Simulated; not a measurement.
**CH7AlBNSi: one molecule under many settings**

How do the results and run time of CH7AlBNSi respond when the settings are drawn wide?

Computed with an electronic-structure code, Gaussian basis. Level: the settings change from run to run.

### Step 1. The molecule

The structure was relaxed beforehand with PBE0-D4 in a triple-zeta def2 set.

SMILES `C[N]1B[SiH2][AlH]1`, 12 atoms, charge 0, spin multiplicity 1.

Atoms are counted from 1 here; the program's logs count them from 0.

Bond lengths: C1–N2 1.449 Å, C1–H6 1.092 Å, C1–H7 1.094 Å, C1–H8 1.094 Å, N2–B3 1.409 Å, N2–Al5 1.835 Å, B3–Si4 2.048 Å, B3–H9 1.202 Å, Si4–Al5 2.393 Å, Si4–H10 1.489 Å, Si4–H11 1.489 Å, Al5–H12 1.591 Å. Angles: N2–C1–H6 110.8°, N2–C1–H7 111.0°, N2–C1–H8 111.0°, H6–C1–H7 108.3°, H6–C1–H8 108.3°, H7–C1–H8 107.2°, C1–N2–B3 123.9°, C1–N2–Al5 134.1°, B3–N2–Al5 102.0°, N2–B3–Si4 107.0°, N2–B3–H9 121.3°, Si4–B3–H9 131.8°, B3–Si4–Al5 69.1°, B3–Si4–H10 117.2°, B3–Si4–H11 117.2°, Al5–Si4–H10 120.1°, Al5–Si4–H11 120.0°, H10–Si4–H11 108.7° and more.

### Step 2. SPW92/def2-mTZVPP

Options: multiplicity 3, atoms shaken by 0.15 Å, high accuracy, the search for lower states set to light.

Contents of in.yaml:

```yaml
crystal:
  periodic: [false, false, false]
  atoms:
    - {symbol: C, position_ang: [-1.999914, 0.365454, 0.284861]}
    - {symbol: N, position_ang: [-0.602551, 0.031925, -0.047676]}
    - {symbol: B, position_ang: [0.430455, -1.071074, 0.638748]}
    - {symbol: Si, position_ang: [2.176264, -0.863409, -0.242400]}
    - {symbol: Al, position_ang: [0.746165, 1.061380, -1.018542]}
    - {symbol: H, position_ang: [-2.373852, -0.018494, 1.200067]}
    - {symbol: H, position_ang: [-2.598719, 0.450281, -0.442653]}
    - {symbol: H, position_ang: [-1.693424, 1.636558, 0.877138]}
    - {symbol: H, position_ang: [-0.260376, -1.353297, 1.605573]}
    - {symbol: H, position_ang: [3.152950, -0.758615, 0.647357]}
    - {symbol: H, position_ang: [2.342631, -2.114331, -0.867001]}
    - {symbol: H, position_ang: [0.664524, 1.986927, -2.105411]}
basis:
  gaussian: {orbitals: def2-mTZVPP}
magnetization: {spin_polarized: true, initial_magnetization: 2}
hamiltonian: {xc: {name: SPW92}}
accuracy: high
scf: {lower_state_search: light}
output: {forces: true}
```

On the command line:

```
$ dft run in.yaml --threads 4 --pin off --events-out ev --progress --plain --max-ram 10444MiB
```

Output:

```text
Functional definition: SPW92
  name "SPW92"
  cite "Dirac, Proc. Camb. Phil. Soc. 26, 376 (1930) doi:10.1017/S0305004100016108"
  cite "Slater, Phys. Rev. 81, 385 (1951) doi:10.1103/PhysRev.81.385"
  cite "Perdew & Wang, Phys. Rev. B 45, 13244 (1992) doi:10.1103/PhysRevB.45.13244"
  exchange = slater_x
  correlation = pw_c
3166 factors; integrals over basis functions are off by at most 1.6e-8 eV
mean field evaluation 1: about -17673.8176 eV, gradient 6.2e1 eV
mean field evaluation 2: about -17400.9082 eV, gradient 1.7e2 eV
mean field evaluation 4: about -17679.1311 eV, gradient 5.1e1 eV
mean field evaluation 8: about -17695.9056 eV, gradient 3.1e0 eV
mean field evaluation 16: about -17696.0065 eV, gradient 1.9e-2 eV
mean field evaluation 32: about -17696.0065 eV, gradient 2.5e-7 eV
mean field evaluation 64: about -17693.7312 eV, gradient 2.1e0 eV
mean field -17696.00646763 eV, -650.3162429015 hartree, gradient 1.9e-8 eV, S^2 2.006585; 6 other end points of the search recorded, 0 dependent functions left out
the calculation of the forces begins
reference -17696.00647231 eV, -650.3162430735 hartree; 27, 25 occupied and 119, 121 virtual orbitals, 3166 factors
Total energy: -17696.00647231 eV, -650.3162430735 hartree
Atom 0 at    -1.999914     0.365454     0.284861 Å, force     9.205020     2.626755     6.847327 eV/Å
Atom 1 at    -0.602551     0.031925    -0.047676 Å, force     0.448977    -2.359459     0.087765 eV/Å
Atom 2 at     0.430455    -1.071074     0.638748 Å, force    -4.336569     3.969187    -1.104098 eV/Å
Atom 3 at     2.176264    -0.863409    -0.242400 Å, force    -3.153422     0.526673    -1.681594 eV/Å
Atom 4 at     0.746165     1.061380    -1.018542 Å, force    -0.279640    -1.828735     3.584920 eV/Å
Atom 5 at    -2.373852    -0.018494     1.200067 Å, force    -0.514464    -1.360129     0.923317 eV/Å
Atom 6 at    -2.598719     0.450281    -0.442653 Å, force    -4.783275     1.019396    -6.038653 eV/Å
Atom 7 at    -1.693424     1.636558     0.877138 Å, force    -1.099224    -2.380568    -1.757831 eV/Å
Atom 8 at    -0.260376    -1.353297     1.605573 Å, force     0.901840    -0.591649     0.308577 eV/Å
Atom 9 at     3.152950    -0.758615     0.647357 Å, force     3.284831     0.513330     2.747886 eV/Å
Atom 10 at     2.342631    -2.114331    -0.867001 Å, force     0.535941    -1.614655    -1.360700 eV/Å
Atom 11 at     0.664524     1.986927    -2.105411 Å, force    -0.210015     1.479854    -2.556916 eV/Å
Dipole moment:    -0.296087    -0.170318     0.019846 e Å
```

It took 9 s on 4 threads of Arm Neoverse V1, shared host; peak memory 0.66 GiB.

Largest force 11.769 eV/Å, dipole 1.64 D, ⟨S²⟩ 2.007.

### Step 3. wB97/pcseg-2

Set apart from the defaults: atoms shaken by 0.15 Å, high accuracy.

Contents of in.yaml:

```yaml
crystal:
  periodic: [false, false, false]
  atoms:
    - {symbol: C, position_ang: [-1.772475, 0.574843, 0.226922]}
    - {symbol: N, position_ang: [-0.421033, 0.417472, 0.222579]}
    - {symbol: B, position_ang: [0.070224, -0.914117, 0.581464]}
    - {symbol: Si, position_ang: [2.095005, -1.165500, -0.267748]}
    - {symbol: Al, position_ang: [0.606330, 1.066109, -1.035000]}
    - {symbol: H, position_ang: [-2.138876, -0.027990, 1.219365]}
    - {symbol: H, position_ang: [-2.190676, 0.454275, -0.668421]}
    - {symbol: H, position_ang: [-1.843739, 1.327632, 0.659795]}
    - {symbol: H, position_ang: [-0.267001, -1.353061, 1.660841]}
    - {symbol: H, position_ang: [3.144488, -0.428772, 0.828526]}
    - {symbol: H, position_ang: [2.287244, -2.105655, -1.155784]}
    - {symbol: H, position_ang: [0.429693, 1.977367, -2.106360]}
basis:
  gaussian: {orbitals: pcseg-2}
hamiltonian: {xc: {name: wB97}}
accuracy: high
output: {forces: true}
```

The command is unchanged.

Output:

```text
Functional definition: wB97
  name "wB97"
  cite "Chai & Head-Gordon, J. Chem. Phys. 128, 084106 (2008) doi:10.1063/1.2834918"
  cite "Becke, J. Chem. Phys. 107, 8554 (1997) doi:10.1063/1.475007"
  parameter omega = 0.4/bohr
  parameter cx1 = 1.13116
  parameter cx2 = -2.74915
  parameter cx3 = 12.0900
  parameter cx4 = -5.71642
  parameter css1 = -2.55352
  parameter css2 = 11.8926
  parameter css3 = -26.9452
  parameter css4 = 17.0927
  parameter cos1 = 3.99051
  parameter cos2 = -17.0066
  parameter cos3 = 1.07292
  parameter cos4 = 8.88211
  # The coefficients of nought are those of the uniform gas.
  exchange = spin_sum(e_x_unif_sr(omega)*poly(b97_u_x, 1, cx1, cx2, cx3, cx4)) + exact_x_lr(omega)
  correlation = spin_sum(e_c_pw_same_spin*poly(b97_u_same, 1, css1, css2, css3, css4))
      + integral(e_c_pw_opposite_spin*poly(b97_u_opposite, 1, cos1, cos2, cos3, cos4))
4717 factors; integrals over basis functions are off by at most 2.2e-8 eV
877 factors; integrals over basis functions are off by at most 9.2e-9 eV
mean field evaluation 1: about -17780.3818 eV, gradient 5.8e1 eV
mean field evaluation 2: about -17779.5144 eV, gradient 6.3e1 eV
mean field evaluation 4: about -17787.9872 eV, gradient 2.4e0 eV
mean field evaluation 8: about -17787.9897 eV, gradient 1.7e-1 eV
mean field evaluation 16: about -17787.9900 eV, gradient 4.0e-4 eV
mean field -17787.98996293 eV, -653.6965740049 hartree, gradient 4.3e-8 eV, S^2 0.000000; 0 other end points of the search recorded, 0 dependent functions left out
the calculation of the forces begins
reference -17787.98996145 eV, -653.6965739508 hartree; 26, 26 occupied and 230, 230 virtual orbitals, 4717 factors
Total energy: -17787.98996145 eV, -653.6965739508 hartree
Atom 0 at    -1.772475     0.574843     0.226922 Å, force    -0.483723   -10.904856     2.372266 eV/Å
Atom 1 at    -0.421033     0.417472     0.222579 Å, force     3.441318    -3.858789    -0.992099 eV/Å
Atom 2 at     0.070224    -0.914117     0.581464 Å, force     2.914751     1.768579     0.813817 eV/Å
Atom 3 at     2.095005    -1.165500    -0.267748 Å, force    -2.546455     7.034015     4.269452 eV/Å
Atom 4 at     0.606330     1.066109    -1.035000 Å, force     3.421908    -3.680176     1.264826 eV/Å
Atom 5 at    -2.138876    -0.027990     1.219365 Å, force    -0.216056     0.213988    -2.976070 eV/Å
Atom 6 at    -2.190676     0.454275    -0.668421 Å, force    -2.537043    -0.662278    -3.185816 eV/Å
Atom 7 at    -1.843739     1.327632     0.659795 Å, force    -2.808507    13.522969     5.590923 eV/Å
Atom 8 at    -0.267001    -1.353061     1.660841 Å, force    -0.773589    -0.527447    -0.684138 eV/Å
Atom 9 at     3.144488    -0.428772     0.828526 Å, force    -1.080155    -1.730155    -1.622727 eV/Å
Atom 10 at     2.287244    -2.105655    -1.155784 Å, force     1.361990    -3.409829    -2.817874 eV/Å
Atom 11 at     0.429693     1.977367    -2.106360 Å, force    -0.694440     2.233978    -2.032561 eV/Å
Dipole moment:    -0.366857     0.270149    -0.162750 e Å
```

Wall time 43 s (4 threads of Arm Neoverse V1, shared host); peak memory 2.4 GiB.

Largest force 14.900 eV/Å, dipole 2.32 D.

### Step 4. CCSD/6-31G

Set apart from the defaults: charge +1, multiplicity 2, atoms shaken by 0.08 Å, correlated electrons set to all.

Contents of in.yaml:

```yaml
crystal:
  periodic: [false, false, false]
  atoms:
    - {symbol: C, position_ang: [-1.799077, 0.546703, 0.249976]}
    - {symbol: N, position_ang: [-0.554222, 0.236886, -0.020159]}
    - {symbol: B, position_ang: [0.321960, -0.715566, 0.643162]}
    - {symbol: Si, position_ang: [2.172648, -0.950434, -0.211169]}
    - {symbol: Al, position_ang: [0.773864, 0.863180, -0.996045]}
    - {symbol: H, position_ang: [-2.114054, 0.007637, 1.125637]}
    - {symbol: H, position_ang: [-2.502613, 0.464578, -0.606753]}
    - {symbol: H, position_ang: [-1.826385, 1.480867, 0.708459]}
    - {symbol: H, position_ang: [-0.227359, -1.588654, 1.398034]}
    - {symbol: H, position_ang: [3.446751, -0.475901, 0.694470]}
    - {symbol: H, position_ang: [2.404391, -2.126987, -1.024047]}
    - {symbol: H, position_ang: [0.498764, 2.248049, -2.164184]}
basis:
  gaussian: {orbitals: 6-31G}
total_charge: 1
magnetization: {spin_polarized: true, initial_magnetization: 1}
hamiltonian: {xc: {name: HF}}
correlation: {method: ccsd, electrons: all}
```

Same command.

Output:

```text
Functional definition: HF
  name "HF"
  cite "Fock, Z. Phys. 61, 126 (1930) doi:10.1007/BF01340294"
  parent pbe
  exchange = exact_x
  correlation = 0
887 factors; integrals over basis functions are off by at most 2.3e-4 eV
mean field evaluation 1: about -17719.9830 eV, gradient 3.7e1 eV
mean field evaluation 2: about -17719.9882 eV, gradient 3.7e1 eV
mean field evaluation 4: about -17727.1983 eV, gradient 3.1e0 eV
mean field evaluation 8: about -17727.3259 eV, gradient 9.9e-2 eV
mean field evaluation 16: about -17723.2137 eV, gradient 3.0e1 eV
mean field evaluation 32: about -17726.8148 eV, gradient 5.4e0 eV
mean field evaluation 64: about -17725.9116 eV, gradient 2.3e0 eV
mean field evaluation 96: about -17723.8362 eV, gradient 3.7e0 eV
mean field evaluation 128: about -17725.9662 eV, gradient 2.2e-4 eV
mean field -17727.32622727 eV, -651.4672228387 hartree, gradient 2.7e-6 eV, S^2 0.803599; 5 other end points of the search recorded, 0 dependent functions left out
determinant -17727.32622727 eV, -651.4672228387 hartree, with singles and doubles -17738.28193144 eV, -651.8698375412 hartree
determinant -17725.96619772 eV, -651.4172426748 hartree, with singles and doubles -17736.33353642 eV, -651.7982353448 hartree
reference -17727.32622727 eV, -651.4672228387 hartree; 26, 25 occupied and 41, 42 virtual orbitals, 887 factors
second order -9.50423846 eV of doubles, -0.00000000 eV of singles
cycle   1  -10.95610680 eV  change   -4.0e-4 eV  update   2.4e-3
cycle   2  -10.95639178 eV  change   -2.8e-4 eV  update   2.0e-3
cycle   3  -10.95582594 eV  change    5.7e-4 eV  update   1.1e-3
cycle   4  -10.95630019 eV  change   -4.7e-4 eV  update   6.4e-4
cycle   5  -10.95725896 eV  change   -9.6e-4 eV  update   2.5e-4
cycle   6  -10.95739436 eV  change   -1.4e-4 eV  update   1.4e-4
cycle   7  -10.95708876 eV  change    3.1e-4 eV  update   6.2e-5
cycle   8  -10.95700464 eV  change    8.4e-5 eV  update   2.6e-5
cycle   9  -10.95701136 eV  change   -6.7e-6 eV  update   1.5e-5
Total energy: -17738.28323863 eV, -651.8698855794 hartree
```

Wall time 15 s (4 threads of Arm Neoverse V1, shared host); peak memory 0.62 GiB.

⟨S²⟩ 0.804, T1 0.015.

### Step 5. B3LYP/def2-TZVP

Set apart from the defaults: multiplicity 3, atoms shaken by 0.15 Å, D3(BJ) dispersion.

Contents of in.yaml:

```yaml
crystal:
  periodic: [false, false, false]
  atoms:
    - {symbol: C, position_ang: [-1.672246, 0.486863, 0.382689]}
    - {symbol: N, position_ang: [-0.158826, -0.036255, 0.185684]}
    - {symbol: B, position_ang: [0.538794, -0.865747, 0.651703]}
    - {symbol: Si, position_ang: [2.017312, -1.177244, -0.112259]}
    - {symbol: Al, position_ang: [0.724493, 1.145954, -0.961421]}
    - {symbol: H, position_ang: [-2.482129, -0.149880, 1.101283]}
    - {symbol: H, position_ang: [-2.479299, 0.804355, -0.447964]}
    - {symbol: H, position_ang: [-1.881676, 1.424405, 0.536743]}
    - {symbol: H, position_ang: [-0.463223, -1.208550, 1.416981]}
    - {symbol: H, position_ang: [2.988070, -0.876528, 0.908703]}
    - {symbol: H, position_ang: [2.342137, -2.213357, -0.932139]}
    - {symbol: H, position_ang: [0.771038, 2.216322, -2.182422]}
basis:
  gaussian: {orbitals: def2-TZVP}
magnetization: {spin_polarized: true, initial_magnetization: 2}
hamiltonian: {xc: {name: B3LYP}, dispersion: d3bj}
output: {forces: true}
```

Same command.

Output:

```text
Functional definition: B3LYP
  name "B3LYP"
  cite "Stephens, Devlin, Chabalowski & Frisch, J. Phys. Chem. 98, 11623 (1994) doi:10.1021/j100096a001"
  cite "Becke, Phys. Rev. A 38, 3098 (1988) doi:10.1103/PhysRevA.38.3098"
  cite "Lee, Yang & Parr, Phys. Rev. B 37, 785 (1988) doi:10.1103/PhysRevB.37.785"
  cite "Vosko, Wilk & Nusair, Can. J. Phys. 58, 1200 (1980) doi:10.1139/p80-159"
  parameter a0 = 0.2
  parameter ax = 0.72
  parameter ac = 0.81
  exchange = (1 - a0 - ax)*slater_x + ax*b88_x + a0*exact_x
  correlation = (1 - ac)*vwn_rpa_c + ac*lyp_c
1332 factors; their error is unknown
mean field evaluation 1: about -17762.6693 eV, gradient 6.5e1 eV
mean field evaluation 2: about -17555.9402 eV, gradient 1.7e2 eV
mean field evaluation 4: about -17784.0736 eV, gradient 1.7e1 eV
mean field evaluation 8: about -17786.0217 eV, gradient 3.4e-1 eV
mean field evaluation 16: about -17786.0506 eV, gradient 3.2e-3 eV
mean field -17786.05056073 eV, -653.6253022887 hartree, gradient 6.7e-5 eV, S^2 2.004078; 2 other end points of the search recorded, 0 dependent functions left out
the calculation of the forces begins
reference -17786.05088850 eV, -653.6253143342 hartree; 27, 25 occupied and 182, 184 virtual orbitals, 1332 factors
Total energy: -17786.55567113 eV, -653.6438647536 hartree
Atom 0 at    -1.672246     0.486863     0.382689 Å, force    -2.424285    -6.134355    -0.281336 eV/Å
Atom 1 at    -0.158826    -0.036255     0.185684 Å, force   -12.238408    14.429624    -9.245842 eV/Å
Atom 2 at     0.538794    -0.865747     0.651703 Å, force    -2.172188    -9.789732     9.829672 eV/Å
Atom 3 at     2.017312    -1.177244    -0.112259 Å, force     5.633395     0.227769    -0.841733 eV/Å
Atom 4 at     0.724493     1.145954    -0.961421 Å, force     1.059313     1.743722     0.542325 eV/Å
Atom 5 at    -2.482129    -0.149880     1.101283 Å, force     2.938578     1.211606    -1.513040 eV/Å
Atom 6 at    -2.479299     0.804355    -0.447964 Å, force     2.079257    -2.650721    -0.786189 eV/Å
Atom 7 at    -1.881676     1.424405     0.536743 Å, force     1.208460     5.821048     3.209201 eV/Å
Atom 8 at    -0.463223    -1.208550     1.416981 Å, force     2.306217    -1.920839     0.935443 eV/Å
Atom 9 at     2.988070    -0.876528     0.908703 Å, force     1.359302     0.096852     0.138816 eV/Å
Atom 10 at     2.342137    -2.213357    -0.932139 Å, force     0.628889    -2.160906    -1.664797 eV/Å
Atom 11 at     0.771038     2.216322    -2.182422 Å, force    -0.378530    -0.874069    -0.322520 eV/Å
Dipole moment:    -0.245513    -0.199074    -0.197066 e Å
```

Wall time 8 s (4 threads of Arm Neoverse V1, shared host); peak memory 0.73 GiB.

Largest force 21.059 eV/Å, dipole 1.79 D, ⟨S²⟩ 2.004.

### Step 6. B3LYP/def2-mTZVP

Set apart from the defaults: relativity set to scalar.

Contents of in.yaml:

```yaml
crystal:
  periodic: [false, false, false]
  atoms:
    - {symbol: C, position_ang: [-1.832424, 0.602221, 0.333866]}
    - {symbol: N, position_ang: [-0.467520, 0.225416, 0.023924]}
    - {symbol: B, position_ang: [0.210568, -0.846905, 0.635716]}
    - {symbol: Si, position_ang: [2.086679, -0.913369, -0.183586]}
    - {symbol: Al, position_ang: [0.806516, 0.875484, -1.126067]}
    - {symbol: H, position_ang: [-2.253513, -0.055798, 1.097515]}
    - {symbol: H, position_ang: [-2.466055, 0.546078, -0.556036]}
    - {symbol: H, position_ang: [-1.880943, 1.631259, 0.701859]}
    - {symbol: H, position_ang: [-0.322098, -1.526132, 1.472639]}
    - {symbol: H, position_ang: [3.234544, -0.616143, 0.717639]}
    - {symbol: H, position_ang: [2.425138, -2.103971, -1.011972]}
    - {symbol: H, position_ang: [0.535909, 2.126760, -2.071496]}
basis:
  gaussian: {orbitals: def2-mTZVP}
hamiltonian: {xc: {name: B3LYP}, pseudopotentials: {relativity: scalar}}
```

The command is unchanged.

Output:

```text
Functional definition: B3LYP
  name "B3LYP"
  cite "Stephens, Devlin, Chabalowski & Frisch, J. Phys. Chem. 98, 11623 (1994) doi:10.1021/j100096a001"
  cite "Becke, Phys. Rev. A 38, 3098 (1988) doi:10.1103/PhysRevA.38.3098"
  cite "Lee, Yang & Parr, Phys. Rev. B 37, 785 (1988) doi:10.1103/PhysRevB.37.785"
  cite "Vosko, Wilk & Nusair, Can. J. Phys. 58, 1200 (1980) doi:10.1139/p80-159"
  parameter a0 = 0.2
  parameter ax = 0.72
  parameter ac = 0.81
  exchange = (1 - a0 - ax)*slater_x + ax*b88_x + a0*exact_x
  correlation = (1 - ac)*vwn_rpa_c + ac*lyp_c
1275 factors; their error is unknown
mean field evaluation 1: about -17811.1157 eV, gradient 6.8e1 eV
mean field evaluation 2: about -17769.5802 eV, gradient 1.3e2 eV
mean field evaluation 4: about -17821.5225 eV, gradient 1.0e1 eV
mean field evaluation 8: about -17821.7357 eV, gradient 1.3e-1 eV
mean field evaluation 16: about -17821.7978 eV, gradient 2.1e-4 eV
mean field -17821.79784630 eV, -654.9389908031 hartree, gradient 3.4e-5 eV, S^2 0.000000; 0 other end points of the search recorded, 0 dependent functions left out
reference -17821.79817975 eV, -654.9390030570 hartree; 26, 26 occupied and 96, 96 virtual orbitals, 1275 factors
Total energy: -17821.79817975 eV, -654.9390030570 hartree
Relativity: scalar
```

Run time: 1.4 s. Hardware: 4 threads of Arm Neoverse V1, shared host.

### Step 7. PBEsol/x2c-TZVPPall

Set apart from the defaults: D4 dispersion, the search for lower states set to full.

in.yaml, as its differences from that of step 6:

```diff
@@ -16,3 +16,4 @@
 basis:
-  gaussian: {orbitals: def2-mTZVP}
-hamiltonian: {xc: {name: B3LYP}, pseudopotentials: {relativity: scalar}}
+  gaussian: {orbitals: x2c-TZVPPall}
+hamiltonian: {xc: {name: PBEsol}, dispersion: d4}
+scf: {lower_state_search: full}
```

Same command.

Output:

```text
Functional definition: PBEsol
  name "PBEsol"
  cite "Perdew et al., Phys. Rev. Lett. 100, 136406 (2008) doi:10.1103/PhysRevLett.100.136406"
  cite "Perdew, Burke & Ernzerhof, Phys. Rev. Lett. 77, 3865 (1996) doi:10.1103/PhysRevLett.77.3865"
  parent pbesol
  exchange = pbesol_x
  correlation = pbesol_c
1487 factors; their error is unknown
mean field evaluation 1: about -17755.4471 eV, gradient 7.6e1 eV
mean field evaluation 2: about -17660.2222 eV, gradient 1.8e2 eV
mean field evaluation 4: about -17768.4546 eV, gradient 2.1e1 eV
mean field evaluation 8: about -17769.3955 eV, gradient 2.3e-1 eV
mean field evaluation 16: about -17769.3684 eV, gradient 2.9e-4 eV
mean field -17769.36838692 eV, -653.0122437087 hartree, gradient 7.6e-5 eV, S^2 0.000000; 0 other end points of the search recorded, 0 dependent functions left out
reference -17769.36844206 eV, -653.0122457354 hartree; 26, 26 occupied and 249, 249 virtual orbitals, 1487 factors
Total energy: -17769.46491761 eV, -653.0157911464 hartree
Relativity: scalar
```

It took 3.3 s on 4 threads of Arm Neoverse V1, shared host; peak memory 0.47 GiB.

(Continued in part 2 of 2.)
